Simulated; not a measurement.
# InSb3: single points about a listed cell

A set of self-consistent runs on InSb3 under further strains and shifts, distortions that keep the symmetry, other functionals, to map its energy surface near the listed cell.

Method: DFT PBE, scalar-relativistic, plane waves, PAW.

### 1 The system as given

It takes space group Fm-3m (No. 225, cubic). Conventional cell: a = 7.589 Å, b = 7.589 Å, c = 7.589 Å, α = 90.00°, β = 90.00°, γ = 90.00°. In (site symmetry m-3m) has 8 Sb at 3.29 Å as nearest neighbours. Sb (site symmetry -43m) is surrounded by 4 In at 3.29 Å and 4 Sb at 3.29 Å. Sb (site symmetry m-3m) has 8 Sb at 3.29 Å as nearest neighbours.

As a file:

```cif
data_structure
_symmetry_space_group_name_H-M 'P 1'
_symmetry_Int_Tables_number 1
_cell_length_a 5.3663
_cell_length_b 5.3663
_cell_length_c 5.3663
_cell_angle_alpha 60.000
_cell_angle_beta 60.000
_cell_angle_gamma 60.000
_cell_volume 109.27
loop_
_atom_site_label
_atom_site_type_symbol
_atom_site_fract_x
_atom_site_fract_y
_atom_site_fract_z
_atom_site_occupancy
In1 In 0.00000 0.00000 0.00000 1
Sb1 Sb 0.25000 0.25000 0.25000 1
Sb2 Sb 0.75000 0.75000 0.75000 1
Sb3 Sb 0.50000 0.50000 0.50000 1
```

The structure comes from the Materials Project (structure only).

### 2 A distortion of lower symmetry

Against the listed cell: strain xx, yy, zz, yz, xz, xy = +1.0, +1.0, +1.0, -1.0, +1.0, -1.0 %; atoms moved by 0.06 Å root mean square, at most 0.08 Å.

Contents of input.yaml:

```yaml
crystal:
  lattice:
    - [0.0, 3.7951241833, 3.7951241833]
    - [3.8710152832, -0.0758911, 3.8710152832]
    - [3.7951241833, 3.7951241833, 0.0]
  atoms:
    - { symbol: In, position: [0.0, 0.0, 0.0] }
    - { symbol: Sb, position: [0.2564552754, 0.2306341739, 0.2564552754] }
    - { symbol: Sb, position: [0.7435447246, 0.7693658261, 0.7435447246] }
    - { symbol: Sb, position: [0.5, 0.5, 0.5] }
basis:
  ecutwfc: 420
kpoints:
  mp_grid: { grid: [9, 8, 9] }
hamiltonian:
  xc: pbe
scf:
  occupations: { method: gaussian, width: 0.1 }
output:
  forces: true
  stress: true
  eigenvalues: true
```

The program printed (excerpt; [...] marks lines left out):

```text
Warning: crystal.symmetry: narrowed to the stabiliser of the k-point mesh — unitary ops 12 → 4; excluded 8 operations that carry a point of the 9×8×9 mesh (shift [0, 0, 0]) off the mesh (the run samples exactly the mesh kpoints.mp_grid names, as under crystal.symmetry.detect: false, and [...]
Warning: RAYON_NUM_THREADS=1 ignored (pool sized by the plan → 1); use --threads N
[...]
Pseudopotentials: kind: paw
Pseudopotential: In, paw, valence charge 13, recommended cutoff 420 eV (normal), In.paw
Pseudopotential: Sb, paw, valence charge 15, recommended cutoff 420 eV (normal), Sb.paw
Functional definition: PBE
[...]
Crystal: 4 atoms, lattice volume = 112.601 Å³
Basis set: ecut = 420 eV, 2175 PW (Γ), exchange–correlation on 72×80×72 points (8 copies of the dense FFT grid, shifted against one another)
Bands: 35, of which v1, the nominal top of the filled ones, is band 29 counted from 1 (28 counted from 0)
Symmetry: 4 space group operations
k-points: 185 of 648
[...]
SCF iter   1: F=—  HF=-25050.571205 eV  |F-HF|=—  |Δ(HF+E_count)|=         —  Δρ=1.12e-3  dr2=2.43e-3  ethr=1.77e-3  ⟨swp⟩=9.4  Hψ=29163  notcnv=0
[...]
SCF iter   7: F=-25050.567864 eV  HF=-25050.567864 eV  |F-HF|=1.55e-8  |Δ(HF+E_count)|=   4.65e-8  Δρ=4.40e-6  dr2=1.61e-8  ethr=1.72e-10  ⟨swp⟩=4.3  Hψ=20367  notcnv=0
[...]
SCF converged after 7 iterations
Free energy (F): -25050.567864 eV
[...]
E sigma→0 (E₀):  -25050.559813 eV
Entropy (-TS):   -0.016102 eV (-4.025 meV/atom)
Fermi energy:    10.481689 eV
[...]
--- Forces (eV/Å), atoms counted from 1 ---
  atom   1  In     0.00000000     0.00000000     0.00000000
  atom   2  Sb     0.08678985    -0.10745491     0.08678985
  atom   3  Sb    -0.08678985     0.10745491    -0.08678985
  atom   4  Sb     0.00000000     0.00000000     0.00000000
[...]
--- Stress (GPa, compression-positive) ---
       -1.299380       0.257500      -0.540566
        0.257500      -1.088231       0.257500
       -0.540566       0.257500      -1.299380
  P = ⅓ Tr σ = -1.2290 GPa (-12.290 kbar)
--- Band table (eV; the first three rows and the last of 185) ---
[...]
```

Run time: 69 s. Hardware: 1 thread of an Arm CPU, shared host; peak memory 0.72 GiB.

### 3 A change within a subgroup

What differs from the listed cell: strain xx, yy, zz, yz, xz, xy = +2.9, +2.9, +2.9, -4.0, -4.0, +4.0 %; atoms moved by 0.25 Å root mean square, at most 0.35 Å.

Contents of input.yaml:

```yaml
crystal:
  lattice:
    - [0.0, 3.7519042018, 3.7519042018]
    - [3.7519042018, 0.0, 3.7519042018]
    - [4.0554686018, 4.0554686018, -0.3035644]
  atoms:
    - { symbol: In, position: [0.0, 0.0, 0.0] }
    - { symbol: Sb, position: [0.2231030193, 0.2231030193, 0.3306909421] }
    - { symbol: Sb, position: [0.7768969807, 0.7768969807, 0.6693090579] }
    - { symbol: Sb, position: [0.5, 0.5, 0.5] }
basis:
  ecutwfc: 420
kpoints:
  mp_grid: { grid: [9, 9, 8] }
hamiltonian:
  xc: pbe
scf:
  occupations: { method: gaussian, width: 0.1 }
output:
  forces: true
  stress: true
  eigenvalues: true
```

The program printed (excerpt; [...] marks lines left out):

```text
Warning: crystal.symmetry: narrowed to the stabiliser of the k-point mesh — unitary ops 12 → 4; excluded 8 operations that carry a point of the 9×9×8 mesh (shift [0, 0, 0]) off the mesh (the run samples exactly the mesh kpoints.mp_grid names, as under crystal.symmetry.detect: false, and [...]
Warning: RAYON_NUM_THREADS=1 ignored (pool sized by the plan → 1); use --threads N
[...]
[... 4 set-up lines as earlier in the session ...]
[...]
Crystal: 4 atoms, lattice volume = 118.449 Å³
Basis set: ecut = 420 eV, 2315 PW (Γ), exchange–correlation on 72×72×80 points (8 copies of the dense FFT grid, shifted against one another)
Bands: 35, of which v1, the nominal top of the filled ones, is band 29 counted from 1 (28 counted from 0)
[... 1 set-up line as earlier in the session ...]
k-points: 185 of 648
[...]
SCF iter   1: F=—  HF=-25050.402597 eV  |F-HF|=—  |Δ(HF+E_count)|=         —  Δρ=1.75e-3  dr2=9.04e-3  ethr=1.77e-3  ⟨swp⟩=8.3  Hψ=28590  notcnv=0
[...]
SCF iter   7: F=-25050.397653 eV  HF=-25050.397653 eV  |F-HF|=3.34e-8  |Δ(HF+E_count)|=   3.44e-8  Δρ=5.56e-6  dr2=5.04e-8  ethr=1.72e-10  ⟨swp⟩=8.9  Hψ=26499  notcnv=0
[...]
SCF converged after 7 iterations
Free energy (F): -25050.397653 eV
[...]
E sigma→0 (E₀):  -25050.388898 eV
Entropy (-TS):   -0.017510 eV (-4.377 meV/atom)
Fermi energy:    9.709995 eV
[...]
--- Forces (eV/Å), atoms counted from 1 ---
  atom   1  In     0.00000000     0.00000000     0.00000000
  atom   2  Sb    -0.16175043    -0.16175043     0.17314087
  atom   3  Sb     0.16175043     0.16175043    -0.17314087
  atom   4  Sb     0.00000000     0.00000000     0.00000000
[...]
--- Stress (GPa, compression-positive) ---
       -0.496090       0.060841      -0.060598
        0.060841      -0.496090      -0.060598
       -0.060598      -0.060598      -0.516413
  P = ⅓ Tr σ = -0.5029 GPa (-5.029 kbar)
--- Band table (eV; the first three rows and the last of 185) ---
[...]
```

Wall time 66 s (1 thread of an Arm CPU, shared host); peak memory 0.74 GiB.

### 4 Functional and cell changed: LDA

The change: strain xx, yy, zz, yz, xz, xy = +4.1, +4.1, +4.1, +0.0, +0.0, +0.0 %.

Contents of input.yaml:

```yaml
crystal:
  lattice:
    - [0.0, 3.9492590074, 3.9492590074]
    - [3.9492590074, 0.0, 3.9492590074]
    - [3.9492590074, 3.9492590074, 0.0]
  atoms:
    - { symbol: In, position: [0.0, 0.0, 0.0] }
    - { symbol: Sb, position: [0.25, 0.25, 0.25] }
    - { symbol: Sb, position: [0.75, 0.75, 0.75] }
    - { symbol: Sb, position: [0.5, 0.5, 0.5] }
basis:
  ecutwfc: 420
kpoints:
  mp_grid: { grid: [10, 10, 10] }
hamiltonian:
  xc: lda
scf:
  occupations: { method: gaussian, width: 0.1 }
output:
  forces: true
  stress: true
  eigenvalues: true
```

The program printed (excerpt; [...] marks lines left out):

```text
Warning: RAYON_NUM_THREADS=1 ignored (pool sized by the plan → 1); use --threads N
[...]
[... 3 set-up lines as earlier in the session ...]
Functional definition: SPW92
[...]
Crystal: 4 atoms, lattice volume = 123.190 Å³
Basis set: ecut = 420 eV, 2421 PW (Γ)
Bands: 35, of which v1, the nominal top of the filled ones, is band 29 counted from 1 (28 counted from 0)
Symmetry: 48 space group operations
Space group: Fm-3m (ITA 225), of the structure as read, at distance tolerance 5.0e-5 Å
k-points: 47 of 1000
[...]
SCF iter   1: F=—  HF=-24463.400734 eV  |F-HF|=—  |Δ(HF+E_count)|=         —  Δρ=6.18e-3  dr2=2.36e-2  ethr=1.77e-3  ⟨swp⟩=9.6  Hψ=7272  notcnv=0
[...]
SCF iter   7: F=-24463.386333 eV  HF=-24463.386333 eV  |F-HF|=3.97e-8  |Δ(HF+E_count)|=   1.70e-7  Δρ=6.64e-6  dr2=3.78e-8  ethr=1.72e-10  ⟨swp⟩=8.8  Hψ=8143  notcnv=0
[...]
SCF converged after 7 iterations
Free energy (F): -24463.386333 eV
[...]
E sigma→0 (E₀):  -24463.380680 eV
Entropy (-TS):   -0.011306 eV (-2.827 meV/atom)
Fermi energy:    8.876148 eV
[...]
--- Forces (eV/Å), atoms counted from 1 ---
  atom   1  In    -0.00000000     0.00000000     0.00000000
  atom   2  Sb    -0.00000000     0.00000000     0.00000000
  atom   3  Sb     0.00000000     0.00000000     0.00000000
  atom   4  Sb     0.00000000    -0.00000000     0.00000000
[...]
--- Stress (GPa, compression-positive) ---
       -8.054599       0.000000      -0.000000
       -0.000000      -8.054599      -0.000000
        0.000000       0.000000      -8.054599
  P = ⅓ Tr σ = -8.0546 GPa (-80.546 kbar)
--- Band table (eV; the first three rows and the last of 47) ---
[...]
```

Run time: 19 s. Hardware: 1 thread of an Arm CPU, shared host; peak memory 0.44 GiB.

### 5 A distortion that keeps the symmetry

Against the listed cell: strain xx, yy, zz, yz, xz, xy = -3.5, -3.5, -3.5, +0.0, +0.0, +0.0 %.

input.yaml: that of step 4 with these lines changed.

```diff
@@ -2,5 +2,5 @@
   lattice:
-    - [0.0, 3.9492590074, 3.9492590074]
-    - [3.9492590074, 0.0, 3.9492590074]
-    - [3.9492590074, 3.9492590074, 0.0]
+    - [0.0, 3.6632254514, 3.6632254514]
+    - [3.6632254514, 0.0, 3.6632254514]
+    - [3.6632254514, 3.6632254514, 0.0]
   atoms:
@@ -15,3 +15,3 @@
 hamiltonian:
-  xc: lda
+  xc: pbe
 scf:
```

The program printed (excerpt; [...] marks lines left out):

```text
Warning: RAYON_NUM_THREADS=1 ignored (pool sized by the plan → 1); use --threads N
[...]
[... 4 set-up lines as earlier in the session ...]
[...]
Crystal: 4 atoms, lattice volume = 98.315 Å³
Basis set: ecut = 420 eV, 1917 PW (Γ), exchange–correlation on 72×72×72 points (8 copies of the dense FFT grid, shifted against one another)
Bands: 35, of which v1, the nominal top of the filled ones, is band 29 counted from 1 (28 counted from 0)
[... 1 set-up line as earlier in the session ...]
Space group: Fm-3m (ITA 225), of the structure as read, at distance tolerance 4.6e-5 Å
k-points: 47 of 1000
[...]
SCF iter   1: F=—  HF=-25050.425090 eV  |F-HF|=—  |Δ(HF+E_count)|=         —  Δρ=1.28e-3  dr2=9.36e-4  ethr=1.77e-3  ⟨swp⟩=9.5  Hψ=7518  notcnv=0
[...]
SCF iter   7: F=-25050.421742 eV  HF=-25050.421742 eV  |F-HF|=1.07e-8  |Δ(HF+E_count)|=   1.39e-7  Δρ=3.82e-6  dr2=1.03e-8  ethr=1.72e-10  ⟨swp⟩=7.2  Hψ=6158  notcnv=0
[...]
SCF converged after 7 iterations
Free energy (F): -25050.421742 eV
[...]
E sigma→0 (E₀):  -25050.418141 eV
Entropy (-TS):   -0.007200 eV (-1.800 meV/atom)
Fermi energy:    12.621694 eV
[...]
--- Forces (eV/Å), atoms counted from 1 ---
  atom   1  In    -0.00000000    -0.00000000    -0.00000000
  atom   2  Sb    -0.00000000    -0.00000000    -0.00000000
  atom   3  Sb    -0.00000000    -0.00000000    -0.00000000
  atom   4  Sb     0.00000000    -0.00000000    -0.00000000
[...]
--- Stress (GPa, compression-positive) ---
        6.956654       0.000000       0.000000
        0.000000       6.956654      -0.000000
        0.000000      -0.000000       6.956654
  P = ⅓ Tr σ = 6.9567 GPa (69.567 kbar)
--- Band table (eV; the first three rows and the last of 47) ---
[...]
```

Run time: 16 s. Hardware: 1 thread of an Arm CPU, shared host; peak memory 0.42 GiB.

### 6 A distortion that keeps the symmetry

Against the listed cell: strain xx, yy, zz, yz, xz, xy = -3.3, -3.3, -3.3, +0.0, +0.0, +0.0 %.

input.yaml: that of step 5 with these lines changed.

```diff
@@ -2,5 +2,5 @@
   lattice:
-    - [0.0, 3.6632254514, 3.6632254514]
-    - [3.6632254514, 0.0, 3.6632254514]
-    - [3.6632254514, 3.6632254514, 0.0]
+    - [0.0, 3.6678548085, 3.6678548085]
+    - [3.6678548085, 0.0, 3.6678548085]
+    - [3.6678548085, 3.6678548085, 0.0]
   atoms:
```

The program printed (excerpt; [...] marks lines left out):

```text
Warning: RAYON_NUM_THREADS=1 ignored (pool sized by the plan → 1); use --threads N
[...]
[... 4 set-up lines as earlier in the session ...]
[...]
Crystal: 4 atoms, lattice volume = 98.688 Å³
Basis set: ecut = 420 eV, 1917 PW (Γ), exchange–correlation on 72×72×72 points (8 copies of the dense FFT grid, shifted against one another)
Bands: 35, of which v1, the nominal top of the filled ones, is band 29 counted from 1 (28 counted from 0)
[... 2 set-up lines as earlier in the session ...]
k-points: 47 of 1000
[...]
SCF iter   1: F=—  HF=-25050.440936 eV  |F-HF|=—  |Δ(HF+E_count)|=         —  Δρ=1.28e-3  dr2=9.25e-4  ethr=1.77e-3  ⟨swp⟩=9.4  Hψ=7479  notcnv=0
[...]
SCF iter   7: F=-25050.437569 eV  HF=-25050.437569 eV  |F-HF|=3.54e-9  |Δ(HF+E_count)|=   6.14e-8  Δρ=2.13e-6  dr2=3.90e-9  ethr=1.72e-10  ⟨swp⟩=7.1  Hψ=6111  notcnv=0
[...]
SCF converged after 7 iterations
Free energy (F): -25050.437569 eV
[...]
E sigma→0 (E₀):  -25050.433942 eV
Entropy (-TS):   -0.007254 eV (-1.813 meV/atom)
Fermi energy:    12.559301 eV
[...]
--- Forces (eV/Å), atoms counted from 1 ---
  atom   1  In    -0.00000000    -0.00000000     0.00000000
  atom   2  Sb    -0.00000000     0.00000000    -0.00000000
  atom   3  Sb     0.00000000     0.00000000    -0.00000000
  atom   4  Sb     0.00000000    -0.00000000    -0.00000000
[...]
--- Stress (GPa, compression-positive) ---
        6.639515      -0.000000      -0.000000
       -0.000000       6.639515      -0.000000
        0.000000       0.000000       6.639515
  P = ⅓ Tr σ = 6.6395 GPa (66.395 kbar)
--- Band table (eV; the first three rows and the last of 47) ---
[...]
```

Wall time 16 s (1 thread of an Arm CPU, shared host); peak memory 0.42 GiB.

### 7 A change within the space group

Against the listed cell: strain xx, yy, zz, yz, xz, xy = +1.2, +1.2, +1.2, +0.0, +0.0, +0.0 %.

input.yaml: that of step 6 with these lines changed.

```diff
@@ -2,5 +2,5 @@
   lattice:
-    - [0.0, 3.6678548085, 3.6678548085]
-    - [3.6678548085, 0.0, 3.6678548085]
-    - [3.6678548085, 3.6678548085, 0.0]
+    - [0.0, 3.839672259, 3.839672259]
+    - [3.839672259, 0.0, 3.839672259]
+    - [3.839672259, 3.839672259, 0.0]
   atoms:
```

The program printed (excerpt; [...] marks lines left out):

```text
Warning: RAYON_NUM_THREADS=1 ignored (pool sized by the plan → 1); use --threads N
[...]
[... 4 set-up lines as earlier in the session ...]
[...]
Crystal: 4 atoms, lattice volume = 113.217 Å³
Basis set: ecut = 420 eV, 2229 PW (Γ), exchange–correlation on 80×80×80 points (8 copies of the dense FFT grid, shifted against one another)
Bands: 35, of which v1, the nominal top of the filled ones, is band 29 counted from 1 (28 counted from 0)
[... 1 set-up line as earlier in the session ...]
Space group: Fm-3m (ITA 225), of the structure as read, at distance tolerance 4.8e-5 Å
k-points: 47 of 1000
[...]
SCF iter   1: F=—  HF=-25050.609948 eV  |F-HF|=—  |Δ(HF+E_count)|=         —  Δρ=9.47e-4  dr2=1.00e-3  ethr=1.77e-3  ⟨swp⟩=9.6  Hψ=7429  notcnv=0
[...]
SCF iter   6: F=-25050.606685 eV  HF=-25050.606685 eV  |F-HF|=6.03e-8  |Δ(HF+E_count)|=   3.51e-8  Δρ=9.05e-6  dr2=6.45e-8  ethr=1.72e-10  ⟨swp⟩=8.3  Hψ=7027  notcnv=0
[...]
SCF converged after 6 iterations
Free energy (F): -25050.606685 eV
[...]
E sigma→0 (E₀):  -25050.600792 eV
Entropy (-TS):   -0.011786 eV (-2.946 meV/atom)
Fermi energy:    10.418867 eV
[...]
--- Forces (eV/Å), atoms counted from 1 ---
  atom   1  In    -0.00000000    -0.00000000     0.00000000
  atom   2  Sb     0.00000000     0.00000000     0.00000000
  atom   3  Sb     0.00000000     0.00000000    -0.00000000
  atom   4  Sb     0.00000000    -0.00000000    -0.00000000
[...]
--- Stress (GPa, compression-positive) ---
       -1.815288      -0.000000      -0.000000
        0.000000      -1.815288      -0.000000
       -0.000000      -0.000000      -1.815288
  P = ⅓ Tr σ = -1.8153 GPa (-18.153 kbar)
--- Band table (eV; the first three rows and the last of 47) ---
[...]
```

It took 16 s on 1 thread of an Arm CPU, shared host; peak memory 0.45 GiB.

### 8 A distortion that keeps the symmetry

Against the listed cell: strain xx, yy, zz, yz, xz, xy = +4.2, +4.2, +4.2, +0.0, +0.0, +0.0 %.

input.yaml: that of step 7 with these lines changed.

```diff
@@ -2,5 +2,5 @@
   lattice:
-    - [0.0, 3.839672259, 3.839672259]
-    - [3.839672259, 0.0, 3.839672259]
-    - [3.839672259, 3.839672259, 0.0]
+    - [0.0, 3.9547611121, 3.9547611121]
+    - [3.9547611121, 0.0, 3.9547611121]
+    - [3.9547611121, 3.9547611121, 0.0]
   atoms:
@@ -22 +22,2 @@
   eigenvalues: true
+  populations: true
```

The program printed (excerpt; [...] marks lines left out):

```text
Warning: RAYON_NUM_THREADS=1 ignored (pool sized by the plan → 1); use --threads N
[...]
[... 4 set-up lines as earlier in the session ...]
[...]
Crystal: 4 atoms, lattice volume = 123.706 Å³
Basis set: ecut = 420 eV, 2421 PW (Γ), exchange–correlation on 80×80×80 points (8 copies of the dense FFT grid, shifted against one another)
Bands: 35, of which v1, the nominal top of the filled ones, is band 29 counted from 1 (28 counted from 0)
[... 2 set-up lines as earlier in the session ...]
k-points: 47 of 1000
[...]
SCF iter   1: F=—  HF=-25050.382444 eV  |F-HF|=—  |Δ(HF+E_count)|=         —  Δρ=1.06e-3  dr2=2.75e-3  ethr=1.77e-3  ⟨swp⟩=9.7  Hψ=7341  notcnv=0
[...]
SCF converged after 7 iterations
Free energy (F): -25050.378835 eV
[...]
E sigma→0 (E₀):  -25050.372933 eV
Entropy (-TS):   -0.011804 eV (-2.951 meV/atom)
Fermi energy:    9.164809 eV
[...]
--- Forces (eV/Å), atoms counted from 1 ---
  atom   1  In    -0.00000000     0.00000000    -0.00000000
  atom   2  Sb     0.00000000     0.00000000    -0.00000000
  atom   3  Sb    -0.00000000     0.00000000    -0.00000000
  atom   4  Sb     0.00000000    -0.00000000     0.00000000
[...]
--- Stress (GPa, compression-positive) ---
       -4.868495      -0.000000       0.000000
       -0.000000      -4.868495       0.000000
       -0.000000       0.000000      -4.868495
  P = ⅓ Tr σ = -4.8685 GPa (-48.685 kbar)
--- Band table (eV; the first three rows and the last of 47) ---
[...]
--- Löwdin populations: 4 sites ---
  site symbol       q [e]
     0     In     13.2447
     1     Sb     14.8919
     2     Sb     14.8919
     3     Sb     14.8326
  spilling = 0.002394 (of n_electrons = 58.000000)
```

Wall time 22 s (1 thread of an Arm CPU, shared host); peak memory 0.45 GiB.

Per atom:

| atom | Löwdin electrons |
| --- | --- |
| In1 | 13.24 |
| Sb2 | 14.89 |
| Sb3 | 14.89 |
| Sb4 | 14.83 |

### 9 All points side by side

| step | case | energy (meV/atom) | pressure (GPa) | largest force (eV/Å) | gap on the mesh (eV) |
| --- | --- | --- | --- | --- | --- |
|  | listed cell, run earlier | 0 | -0.1 | 0.00 | 0.00 |
| 2 | a distortion of lower symmetry | +16.7* | -1.2 | 0.16 | 0.00 |
| 3 | a change within a subgroup | +59.4* | -0.5 | 0.29 | 0.00 |
| 4 | functional and cell changed: LDA | n/a | -8.1 | 0.00 | 0.00 |
| 5 | a distortion that keeps the symmetry | +52.1 | 7.0 | 0.00 | 0.00 |
| 6 | a distortion that keeps the symmetry | +48.1 | 6.6 | 0.00 | 0.00 |
| 7 | a change within the space group | +6.4 | -1.8 | 0.00 | 0.00 |
| 8 | a distortion that keeps the symmetry | +63.4 | -4.9 | 0.00 | 0.00 |

Energies are counted from the listed cell, with the smearing taken to zero; a star marks another k mesh, which can shift energies by itself, so starred rows don't rank against the others. Other atoms or functionals have another zero of energy (n/a). A gap of 0.00 means none on the mesh at this level.

What this shows: The listed cell carries -0.1 GPa and forces up to 0.00 eV/Å at this level, so it is close to this functional's equilibrium. No comparable point lies below the listed cell. The costliest is step 8, at 63 meV/atom. Among the distorted cells of the listed formula and level the largest force, 0.29 eV/Å, comes in step 3, shared by 2 atoms. The pressure is 7.0 GPa in the smallest cell and -4.9 GPa in the largest; between them shape and moved atoms count too. The distorted cells of the listed formula and level show no gap on the mesh. Spin-orbit coupling is left out for Sb.
